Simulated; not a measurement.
**H4IN: one candidate structure**

Where does H4IN go from the start given, structure listed in a database for this formula (Imm2, No. 44)?

Program: an electronic-structure code. Level of theory: DFT PBEsol, scalar-relativistic, plane waves, PAW. These are calculated values, not measurements.

### 1 The starting structure

Symmetry: Imm2, No. 44, orthorhombic system. The conventional cell has a = 5.283 Å, b = 7.248 Å, c = 5.039 Å, α = 90.00°, β = 90.00°, γ = 90.00°. H (site symmetry m) is surrounded by 1 N at 1.04 Å. H (site symmetry m) has 1 N at 1.02 Å in its first shell of neighbours. I (site symmetry mm2) is surrounded by 4 H at 2.56 to 2.82 Å. Around N (site symmetry mm2) lie 4 H at 1.02 to 1.04 Å.

Coordinates:

```cif
data_structure
_symmetry_space_group_name_H-M 'Imm2'
_symmetry_Int_Tables_number 44
_cell_length_a 5.2831
_cell_length_b 7.2476
_cell_length_c 5.0393
_cell_angle_alpha 90.000
_cell_angle_beta 90.000
_cell_angle_gamma 90.000
_cell_volume 192.95
loop_
_atom_site_label
_atom_site_type_symbol
_atom_site_symmetry_multiplicity
_atom_site_Wyckoff_symbol
_atom_site_fract_x
_atom_site_fract_y
_atom_site_fract_z
_atom_site_occupancy
H1 H 4 c 0.65873 0.50000 0.37027 1
H2 H 4 d 0.00000 0.11690 0.10487 1
I1 I 2 b 0.00000 0.50000 0.01004 1
N1 N 2 a 0.00000 0.00000 0.99068 1
```

### 2 Quick check of gap, pressure and forces

File input.yaml:

```yaml
crystal:
  lattice:
    - [-2.641535195, 3.6237979073, 2.519641785]
    - [2.641535195, -3.6237979073, 2.519641785]
    - [2.641535195, 3.6237979073, -2.519641785]
  atoms:
    - { symbol: H, position: [0.87026839, 0.02900137, 0.15873298] }
    - { symbol: H, position: [0.87026839, 0.71153541, 0.84126702] }
    - { symbol: H, position: [0.22176924, 0.10487413, 0.11689511] }
    - { symbol: H, position: [0.98797902, 0.10487413, 0.88310489] }
    - { symbol: I, position: [0.51004024, 0.01004024, 0.5] }
    - { symbol: "N", position: [0.99067574, 0.99067574, 0.0] }
basis:
  ecutwfc: 420
kpoints:
  mp_grid: { grid: [6, 6, 6] }
hamiltonian:
  xc: pbesol
scf:
  occupations: { method: gaussian, width: 0.1 }
  lower_state_search: "off"
output:
  forces: true
  stress: true
  eigenvalues: true
```

Run with:

```console
$ dft run input.yaml --threads 1 --pin off --max-ram 2560MiB --backend cpu --events-out ev --progress --plain --runs-dir out
```

Standard output, cut to the lines that bear on the results:

```text
[...]
SCF converged after 6 iterations
Free energy (F): -7876.225350 eV
[...]
E sigma→0 (E₀):  -7876.225350 eV
Fermi energy:    2.553378 eV
[...]
--- Forces (eV/Å), atoms counted from 1 ---
  atom   1  H      0.42242005    -0.00000000    -0.30597802
  atom   2  H     -0.42242005    -0.00000000    -0.30597802
  atom   3  H      0.00000000     0.41751165     0.24103842
  atom   4  H      0.00000000    -0.41751165     0.24103842
  atom   5  I      0.00000000     0.00000000     0.11968687
  atom   6  N      0.00000000     0.00000000     0.01005255
[...]
--- Stress (GPa, compression-positive) ---
        0.705573       0.000000      -0.000000
        0.000000       0.674717      -0.000000
       -0.000000      -0.000000       0.649742
  P = ⅓ Tr σ = 0.6767 GPa (6.767 kbar)
--- Band table (eV; the first three rows and the last of 46) ---
  k-point 0: bands = ["-41.9610", "-41.9595", "-41.9580", "-41.9577", "-41.9565", "-17.7982", "-9.7275", "-7.3365", "-7.1353", "-7.0989", "0.6627", "0.6797", "0.7032", "4.4035", "7.0589", "7.3748", "7.5784", "7.6378"]
[...]
```

Wall time 7.7 s (1 thread of Arm Neoverse V1, shared host); peak memory 0.39 GiB.

From the probe: pressure 0.7 GPa, largest force 0.52 eV/Å, gap on this mesh 3.70 eV. Stress or forces are large, so a loose relaxation on a coarse mesh comes first.

### 3 Rough relaxation on the coarse mesh

input.yaml: that of step 2 with these lines changed.

```diff
@@ -25 +25,6 @@
   eigenvalues: true
+relax:
+  adjacent_minimum: "off"
+  f_tol: 0.04
+  max_steps: 70
+  cell: { stress_tol: 0.4 }
```

Run with:

```console
$ dft run input.yaml --threads 1 --pin off --max-ram 2560MiB --backend cpu --events-out ev --progress --plain --runs-dir out
```

Standard output:

```text
Warning: RAYON_NUM_THREADS=1 ignored (pool sized by the plan → 1); use --threads N
Engine: dft, aarch64-unknown-linux-gnu
Pseudopotentials: kind: paw
Pseudopotential: H, paw, valence charge 1, recommended cutoff 420 eV (normal), H.paw
Pseudopotential: I, paw, valence charge 17, recommended cutoff 420 eV (normal), I.paw
Pseudopotential: N, paw, valence charge 5, recommended cutoff 420 eV (normal), N.paw
Functional definition: PBEsol
  exchange = pbesol_x
  correlation = pbesol_c
Crystal: 6 atoms, lattice volume = 96.476 Å³
Basis set: ecut = 420 eV, 1889 PW (Γ), exchange–correlation on 72×72×72 points (8 copies of the dense FFT grid, shifted against one another)
Bands: 19, of which v1, the nominal top of the filled ones, is band 13 counted from 1 (12 counted from 0)
Symmetry: 4 space group operations
Space group: Imm2 (ITA 44), of the structure as read, at distance tolerance 4.6e-5 Å
k-points: 46 of 216 (time reversal used)
Non-local potential: H, projectors of the file, l = 0: 2, l = 1: 1
Non-local potential: I, projectors of the file, l = 0: 2, l = 1: 2, l = 2: 2, l = 3: 2
Non-local potential: N, projectors of the file, l = 0: 2, l = 1: 2, l = 2: 1
PAW form: soft (Blöchl's): semilocal exchange-correlation on the pseudo side does not see the compensation charge
PAW frozen core: I, regenerated for the run's functional, and the local potential with it (the file was generated under x = pbe(κ = 0.804, μ = 0.2195149727645171), c = pbe(β = 0.06672455060314922))
PAW frozen core: N, regenerated for the run's functional, and the local potential with it (the file was generated under x = pbe(κ = 0.804, μ = 0.2195149727645171), c = pbe(β = 0.06672455060314922))
PAW one-centre angular grid: H, 110 points (default); XC on 64 Gauss nodes
PAW one-centre angular grid: I, 590 points (default); XC on 64 Gauss nodes
PAW one-centre angular grid: N, 110 points (default); XC on 64 Gauss nodes
Initial density: superposition of atomic densities (neutral atoms: chi_scale 0, normalization atom), corrected by the library's trained network
Initial wavefunctions: pseudopotential atomic-orbital guess
Functional: x = pbesol(κ = 0.804, μ = 0.12345679012345678), c = pbesol(β = 0.046)
SCF iter   1: F=—  HF=-7876.233916 eV  |F-HF|=—  |Δ(HF+E_count)|=         —  Δρ=4.21e-3  dr2=2.03e-2  ethr=1.77e-3  ⟨swp⟩=6.6  Hψ=5189  notcnv=0
preconditioner: auto → none  [insulator: Δε(μ)=3.778 eV  Ē_g=12.389 eV  σ=0.100 eV  W_gap=1.00  n_scr=14 (ndim 8)  ℏωp=14.1 eV  f_vac=0.164  D(μ)=0.00/eV (n_scr^D=0)  ε∞_Penn≈2.3]
SCF iter   2: F=—  HF=-7876.226487 eV  |F-HF|=—  |Δ(HF+E_count)|=   7.43e-3  Δρ=2.51e-3  dr2=3.65e-3  ethr=7.80e-5  ⟨swp⟩=2.1  Hψ=1746  notcnv=0  defer=30
SCF iter   3: F=—  HF=-7876.225347 eV  |F-HF|=—  |Δ(HF+E_count)|=   1.14e-3  Δρ=7.62e-4  dr2=4.02e-4  ethr=1.41e-5  ⟨swp⟩=2.8  Hψ=1422  notcnv=0  defer=30
SCF iter   4: F=—  HF=-7876.225341 eV  |F-HF|=—  |Δ(HF+E_count)|=   5.60e-6  Δρ=3.49e-4  dr2=8.10e-5  ethr=1.55e-6  ⟨swp⟩=2.0  Hψ=1175  notcnv=0  defer=30
SCF iter   5: F=—  HF=-7876.225348 eV  |F-HF|=—  |Δ(HF+E_count)|=   6.25e-6  Δρ=8.36e-5  dr2=4.59e-6  ethr=3.11e-7  ⟨swp⟩=2.0  Hψ=1081  notcnv=0  defer=30
SCF iter   6: F=-7876.225350 eV  HF=-7876.225350 eV  |F-HF|=7.76e-8  |Δ(HF+E_count)|=   2.49e-6  Δρ=9.30e-6  dr2=5.29e-8  ethr=3.85e-10  ⟨swp⟩=10.0  Hψ=5128  notcnv=0
SCF 1 converged in 6 iterations: F = -7876.225350 eV  dr2 = 5.29e-8
relax step   1: F+E_penalty+E_count = -7876.22535014 eV  Δ(F+E_penalty+E_count) = +0.000e0 eV  max|allowed force component| = 4.224e-1 eV/Å  Δτ_max = 0.0000 Å  P = +0.677 GPa  Ω = 96.476 Å³  (6 SCF iters, dr2 threshold 1.00e-7 eV, accepted)
Crystal: 6 atoms, lattice volume = 95.380 Å³
Basis set: ecut = 420 eV, 1857 PW (Γ), exchange–correlation on 72×72×72 points (8 copies of the dense FFT grid, shifted against one another)
Initial density: handed on by an earlier stage of this run
Initial wavefunctions: those handed on with the density
iter 1 solved again at ethr=5.40e-5 eV; its pass at ethr=3.10e-3 eV (dr2=1.40e-2 eV) is discarded
SCF iter   1: F=—  HF=-7876.250777 eV  |F-HF|=—  |Δ(HF+E_count)|=         —  Δρ=4.60e-3  dr2=1.41e-2  ethr=5.40e-5  ⟨swp⟩=1.1  Hψ=5879  notcnv=0
preconditioner: auto → none  [insulator: Δε(μ)=3.762 eV  Ē_g=12.389 eV  σ=0.100 eV  W_gap=1.00  n_scr=14 (ndim 8)  ℏωp=14.2 eV  f_vac=0.152  D(μ)=0.00/eV (n_scr^D=0)  ε∞_Penn≈2.3]
SCF iter   2: F=—  HF=-7876.246710 eV  |F-HF|=—  |Δ(HF+E_count)|=   4.07e-3  Δρ=1.41e-3  dr2=9.75e-4  ethr=5.40e-5  ⟨swp⟩=2.0  Hψ=1504  notcnv=0
SCF iter   3: F=—  HF=-7876.246718 eV  |F-HF|=—  |Δ(HF+E_count)|=   7.07e-6  Δρ=6.96e-4  dr2=1.70e-4  ethr=3.75e-6  ⟨swp⟩=2.0  Hψ=1196  notcnv=0
SCF iter   4: F=—  HF=-7876.246787 eV  |F-HF|=—  |Δ(HF+E_count)|=   6.98e-5  Δρ=2.92e-4  dr2=3.91e-5  ethr=6.55e-7  ⟨swp⟩=2.1  Hψ=1435  notcnv=0
SCF iter   5: F=—  HF=-7876.246796 eV  |F-HF|=—  |Δ(HF+E_count)|=   8.82e-6  Δρ=7.62e-5  dr2=2.93e-6  ethr=1.50e-7  ⟨swp⟩=2.0  Hψ=1176  notcnv=0
SCF iter   6: F=-7876.246797 eV  HF=-7876.246797 eV  |F-HF|=9.97e-8  |Δ(HF+E_count)|=   7.36e-7  Δρ=1.57e-5  dr2=1.79e-7  ethr=2.31e-9  ⟨swp⟩=7.8  Hψ=4561  notcnv=0
SCF 2 converged in 6 iterations: F = -7876.246797 eV  dr2 = 1.79e-7
relax step   2: F+E_penalty+E_count = -7876.24679686 eV  Δ(F+E_penalty+E_count) = -2.145e-2 eV  max|allowed force component| = 2.142e-1 eV/Å  Δτ_max = 0.0762 Å  P = +0.440 GPa  Ω = 95.380 Å³  energy of the carried Pulay correction = +1.562e-3 eV  (6 SCF iters, dr2 threshold 6.00e-7 eV, accepted)
Crystal: 6 atoms, lattice volume = 95.163 Å³
Basis set: ecut = 420 eV, 1863 PW (Γ), exchange–correlation on 72×72×72 points (8 copies of the dense FFT grid, shifted against one another)
iter 1 solved again at ethr=7.98e-6 eV; its pass at ethr=3.10e-3 eV (dr2=2.07e-3 eV) is discarded
SCF iter   1: F=—  HF=-7876.251202 eV  |F-HF|=—  |Δ(HF+E_count)|=         —  Δρ=1.85e-3  dr2=2.05e-3  ethr=7.98e-6  ⟨swp⟩=2.0  Hψ=5464  notcnv=0
preconditioner: auto → none  [insulator: Δε(μ)=3.795 eV  Ē_g=12.338 eV  σ=0.100 eV  W_gap=1.00  n_scr=14 (ndim 8)  ℏωp=14.2 eV  f_vac=0.157  D(μ)=0.00/eV (n_scr^D=0)  ε∞_Penn≈2.3]
SCF iter   2: F=—  HF=-7876.250796 eV  |F-HF|=—  |Δ(HF+E_count)|=   4.06e-4  Δρ=6.39e-4  dr2=2.47e-4  ethr=7.87e-6  ⟨swp⟩=2.0  Hψ=1191  notcnv=0
SCF iter   3: F=—  HF=-7876.250766 eV  |F-HF|=—  |Δ(HF+E_count)|=   2.95e-5  Δρ=3.34e-4  dr2=4.18e-5  ethr=9.52e-7  ⟨swp⟩=2.0  Hψ=1240  notcnv=0
SCF iter   4: F=—  HF=-7876.250779 eV  |F-HF|=—  |Δ(HF+E_count)|=   1.23e-5  Δρ=1.12e-4  dr2=6.15e-6  ethr=1.61e-7  ⟨swp⟩=2.5  Hψ=1271  notcnv=0
SCF iter   5: F=-7876.250780 eV  HF=-7876.250779 eV  |F-HF|=1.35e-7  |Δ(HF+E_count)|=   7.18e-7  Δρ=2.21e-5  dr2=1.58e-7  ethr=2.31e-9  ⟨swp⟩=5.2  Hψ=4619  notcnv=0
SCF 3 converged in 5 iterations: F = -7876.250780 eV  dr2 = 1.58e-7
relax step   3: F+E_penalty+E_count = -7876.25077956 eV  Δ(F+E_penalty+E_count) = -3.983e-3 eV  max|allowed force component| = 4.626e-2 eV/Å  Δτ_max = 0.0111 Å  P = -0.082 GPa  Ω = 95.163 Å³  energy of the carried Pulay correction = +1.874e-3 eV  (5 SCF iters, dr2 threshold 6.00e-7 eV, accepted)
Crystal: 6 atoms, lattice volume = 95.354 Å³
iter 1 solved again at ethr=2.75e-6 eV; its pass at ethr=3.10e-3 eV (dr2=7.15e-4 eV) is discarded
SCF iter   1: F=—  HF=-7876.251149 eV  |F-HF|=—  |Δ(HF+E_count)|=         —  Δρ=1.09e-3  dr2=7.39e-4  ethr=2.75e-6  ⟨swp⟩=2.0  Hψ=5584  notcnv=0
preconditioner: auto → none  [insulator: Δε(μ)=3.820 eV  Ē_g=12.357 eV  σ=0.100 eV  W_gap=1.00  n_scr=14 (ndim 8)  ℏωp=14.2 eV  f_vac=0.161  D(μ)=0.00/eV (n_scr^D=0)  ε∞_Penn≈2.3]
SCF iter   2: F=—  HF=-7876.250964 eV  |F-HF|=—  |Δ(HF+E_count)|=   1.85e-4  Δρ=3.44e-4  dr2=5.39e-5  ethr=2.75e-6  ⟨swp⟩=2.0  Hψ=1472  notcnv=0
SCF iter   3: F=—  HF=-7876.250969 eV  |F-HF|=—  |Δ(HF+E_count)|=   5.39e-6  Δρ=1.75e-4  dr2=1.02e-5  ethr=2.07e-7  ⟨swp⟩=2.2  Hψ=1250  notcnv=0
SCF iter   4: F=—  HF=-7876.250976 eV  |F-HF|=—  |Δ(HF+E_count)|=   7.01e-6  Δρ=7.29e-5  dr2=3.42e-6  ethr=3.91e-8  ⟨swp⟩=2.2  Hψ=1307  notcnv=0
SCF iter   5: F=-7876.250977 eV  HF=-7876.250977 eV  |F-HF|=6.26e-8  |Δ(HF+E_count)|=   6.68e-8  Δρ=1.46e-5  dr2=8.82e-8  ethr=5.15e-10  ⟨swp⟩=5.3  Hψ=4639  notcnv=0
SCF 4 converged in 5 iterations: F = -7876.250977 eV  dr2 = 8.82e-8
relax step   4: F+E_penalty+E_count = -7876.25097660 eV  Δ(F+E_penalty+E_count) = -1.970e-4 eV  max|allowed force component| = 2.183e-2 eV/Å  Δτ_max = 0.0187 Å  P = +0.004 GPa  Ω = 95.354 Å³  energy of the carried Pulay correction = +1.600e-3 eV  (5 SCF iters, dr2 threshold 1.34e-7 eV, accepted)
Initial wavefunctions: pseudopotential atomic-orbital guess (no wavefunctions were taken with the density)
iter 1 solved again at ethr=3.67e-7 eV; its pass at ethr=3.10e-3 eV (dr2=9.54e-5 eV) is discarded
SCF iter   1: F=—  HF=-7876.249325 eV  |F-HF|=—  |Δ(HF+E_count)|=         —  Δρ=1.03e-4  dr2=6.29e-7  ethr=3.67e-7  ⟨swp⟩=2.4  Hψ=7128  notcnv=0
preconditioner: auto → none  [insulator: Δε(μ)=3.823 eV  Ē_g=12.357 eV  σ=0.100 eV  W_gap=1.00  n_scr=14 (ndim 8)  ℏωp=14.2 eV  f_vac=0.161  D(μ)=0.00/eV (n_scr^D=0)  ε∞_Penn≈2.3]
SCF iter   2: F=—  HF=-7876.249507 eV  |F-HF|=—  |Δ(HF+E_count)|=   1.82e-4  Δρ=5.13e-5  dr2=1.65e-7  ethr=2.42e-9  ⟨swp⟩=2.6  Hψ=1403  notcnv=0
SCF iter   3: F=—  HF=-7876.249565 eV  |F-HF|=—  |Δ(HF+E_count)|=   5.79e-5  Δρ=1.26e-5  dr2=6.61e-8  ethr=6.36e-10  ⟨swp⟩=2.0  Hψ=1242  notcnv=0
SCF iter   4: F=-7876.249567 eV  HF=-7876.249567 eV  |F-HF|=2.08e-9  |Δ(HF+E_count)|=   2.36e-6  Δρ=1.15e-6  dr2=8.00e-10  ethr=1.48e-11  ⟨swp⟩=5.8  Hψ=4611  notcnv=0
SCF 5 converged in 4 iterations: F = -7876.249567 eV  dr2 = 8.00e-10
relax step   5: F+E_penalty+E_count = -7876.24956726 eV  Δ(F+E_penalty+E_count) = +1.409e-3 eV  max|allowed force component| = 2.139e-2 eV/Å  Δτ_max = 0.0000 Å  P = -0.018 GPa  Ω = 95.354 Å³  stress off target by 6.40e-2 GPa  SCF on the basis re-selected at this cell (its energy is not comparable with the rows above)  (4 SCF iters)
basis re-selected at this cell: Δ(F+E_penalty+E_count) = +1.409e-3 eV, ΔP = -0.021 GPa vs the last step (what re-selecting the basis moved, of the pressure what is left beyond the Pulay correction that the steps carried, after the strain that the cell walked since its last selection, with what the two solves' SCF thresholds leave and, on support functions, any second-order correction that the steps lacked; it is no measure of the basis error at this ecutwfc). This SCF's stress stands 6.40e-2 GPa from its target on what of the cell is left free (relax.cell.stress_tol is 4.00e-1 GPa) and its largest allowed force component is 2.14e-2 eV/Å (relax.f_tol is 4.00e-2 eV/Å): within both
SCF converged after 4 iterations
Free energy (F): -7876.249567 eV
Harris-Foulkes:  -7876.249567 eV  (|F-HF|=2.08e-9)
Internal energy: -7876.249567 eV  (E = F + TS)
E sigma→0 (E₀):  -7876.249567 eV
Fermi energy:    2.627511 eV
--- Per-component energies (eV) ---
  E_band       = -513.467859
  E_kinetic    = 373.950563
  E_local      = -2812.282809  (includes V_loc(G=0)·N_el)
  E_nonlocal   = -35.593256
  E_hartree    = 1324.515587
  E_xc         = -219.787520
  E_vxc        = -247.368351  (∫ρ·V_xc dr)
  E_paw        = -4862.802740  (= ΣΔE_a)
  E_vpaw       = -441.199609  (= ΣTr[D̂ρ^β])
  E_aug_tail   = -0.004584  (compensation charges beyond the density's cutoff)
  E_ewald      = -1644.685049
  E_core_change = 0.440241  (= ΣΔE_core)
  E_smearing   = -0.000000  (= −TS)
  E_closure    = 0.000000  (closes the sum)
  Σ components = -7876.249567   (vs F -7876.249567, Δ=0.00e0)
--- Forces (eV/Å), atoms counted from 1 ---
  atom   1  H     -0.01575629     0.00000000     0.01303058
  atom   2  H      0.01575629     0.00000000     0.01303058
  atom   3  H      0.00000000     0.00846785    -0.02138253
  atom   4  H      0.00000000    -0.00846785    -0.02138253
  atom   5  I      0.00000000    -0.00000000    -0.00459041
  atom   6  N      0.00000000     0.00000000     0.02131284
  max |Σ_I F_I| component: 1.85e-5 eV/Å
--- Stress (GPa, compression-positive) ---
        0.035391       0.000000      -0.000000
        0.000000      -0.063982      -0.000000
       -0.000000      -0.000000      -0.024378
  P = ⅓ Tr σ = -0.0177 GPa (-0.177 kbar)
--- Band table (eV; the first three rows and the last of 46) ---
  k-point 0: bands = ["-41.9485", "-41.9481", "-41.9458", "-41.9447", "-41.9444", "-17.3969", "-9.7352", "-7.0539", "-6.7702", "-6.7689", "0.6586", "0.6827", "0.7165", "4.5386", "7.1459", "7.4858", "7.6711", "7.6731", "8.3410"]
  k-point 1: bands = ["-41.9485", "-41.9481", "-41.9458", "-41.9447", "-41.9444", "-17.3916", "-9.7682", "-7.0361", "-6.7875", "-6.7154", "0.3184", "0.6164", "0.6220", "5.1294", "7.3141", "7.4084", "7.7960", "8.0724", "8.6643"]
  k-point 2: bands = ["-41.9485", "-41.9480", "-41.9458", "-41.9447", "-41.9444", "-17.3809", "-9.8316", "-7.0085", "-6.7979", "-6.6239", "-0.2357", "0.4675", "0.4974", "6.0803", "7.5228", "7.9328", "8.3246", "8.9275", "9.6091"]
  k-point 45: bands = ["-41.9485", "-41.9480", "-41.9457", "-41.9447", "-41.9444", "-17.3691", "-9.7170", "-7.1905", "-6.8344", "-6.7643", "0.0647", "0.4303", "0.4876", "5.9237", "6.2282", "8.4177", "9.1459", "9.2553", "10.2306"]
--- Relaxed structure (4 steps of the walk, 4 accepted, 1 SCFs on fresh bases) ---
  F+E_penalty+E_count = -7876.24956726 eV   max|allowed force component| = 2.139e-2 eV/Å   (the final SCF, on the basis selected at the relaxed cell)
  cell:  # Å, volume = 95.3537 Å³
    - [-2.6440362214280517, 3.5716331310984253, 2.5243144830533057]
    - [2.6440362214280517, -3.5716331310984253, 2.5243144830533057]
    - [2.6440362214280517, 3.5716331310984253, -2.5243144830533057]
  atoms:
    - { symbol: H, position: [0.8650706698610944, 0.02625908192337445, 0.16118841206228002] }
    - { symbol: H, position: [0.8650706698610944, 0.7038822577988143, 0.8388115879377198] }
    - { symbol: H, position: [0.22223343976301624, 0.10166576697015232, 0.12056767279286389] }
    - { symbol: H, position: [0.9810980941772884, 0.10166576697015238, 0.879432327207136] }
    - { symbol: I, position: [0.5303100219768694, 0.030310021976869463, 0.49999999999999994] }
    - { symbol: N, position: [0.9872181243606372, 0.9872181243606372, -6.292519352110146e-19] }
```

Wall time 47 s (1 thread of Arm Neoverse V1, shared host); peak memory 0.41 GiB.

Step by step:

```
step  energy from step 1 (eV/cell)  largest force component (eV/Å)  pressure (GPa)  volume (Å³)
   1                        0.0000                          0.4224            0.68        96.48
   2                       -0.0214                          0.2142            0.44        95.38
   3                       -0.0254                          0.0463           -0.08        95.16
   4                       -0.0256                          0.0218            0.00        95.35
   5                       -0.0242                          0.0214           -0.02        95.35
```

Step 1 is the start. Step 5 repeats the geometry before it on a plane-wave basis chosen anew for that cell, so its energy need not be comparable with the rows above.

Lengths and angles in the start's conventional setting:

|  | before | after | change |
| --- | --- | --- | --- |
| a (Å) | 5.283 | 5.288 | +0.1 % |
| b (Å) | 7.248 | 7.143 | -1.4 % |
| c (Å) | 5.039 | 5.049 | +0.2 % |
| volume (Å³/atom) | 16.08 | 15.89 | -1.2 % |
| shortest distance (Å) | 1.024 | 1.037 | +1.3 % |
| space group (0.01 Å) | Imm2 | Imm2 | same |

The run keeps the 4 symmetry operations of the start, so it could not have lowered the symmetry.

(Part 1 of 2 ends here.)
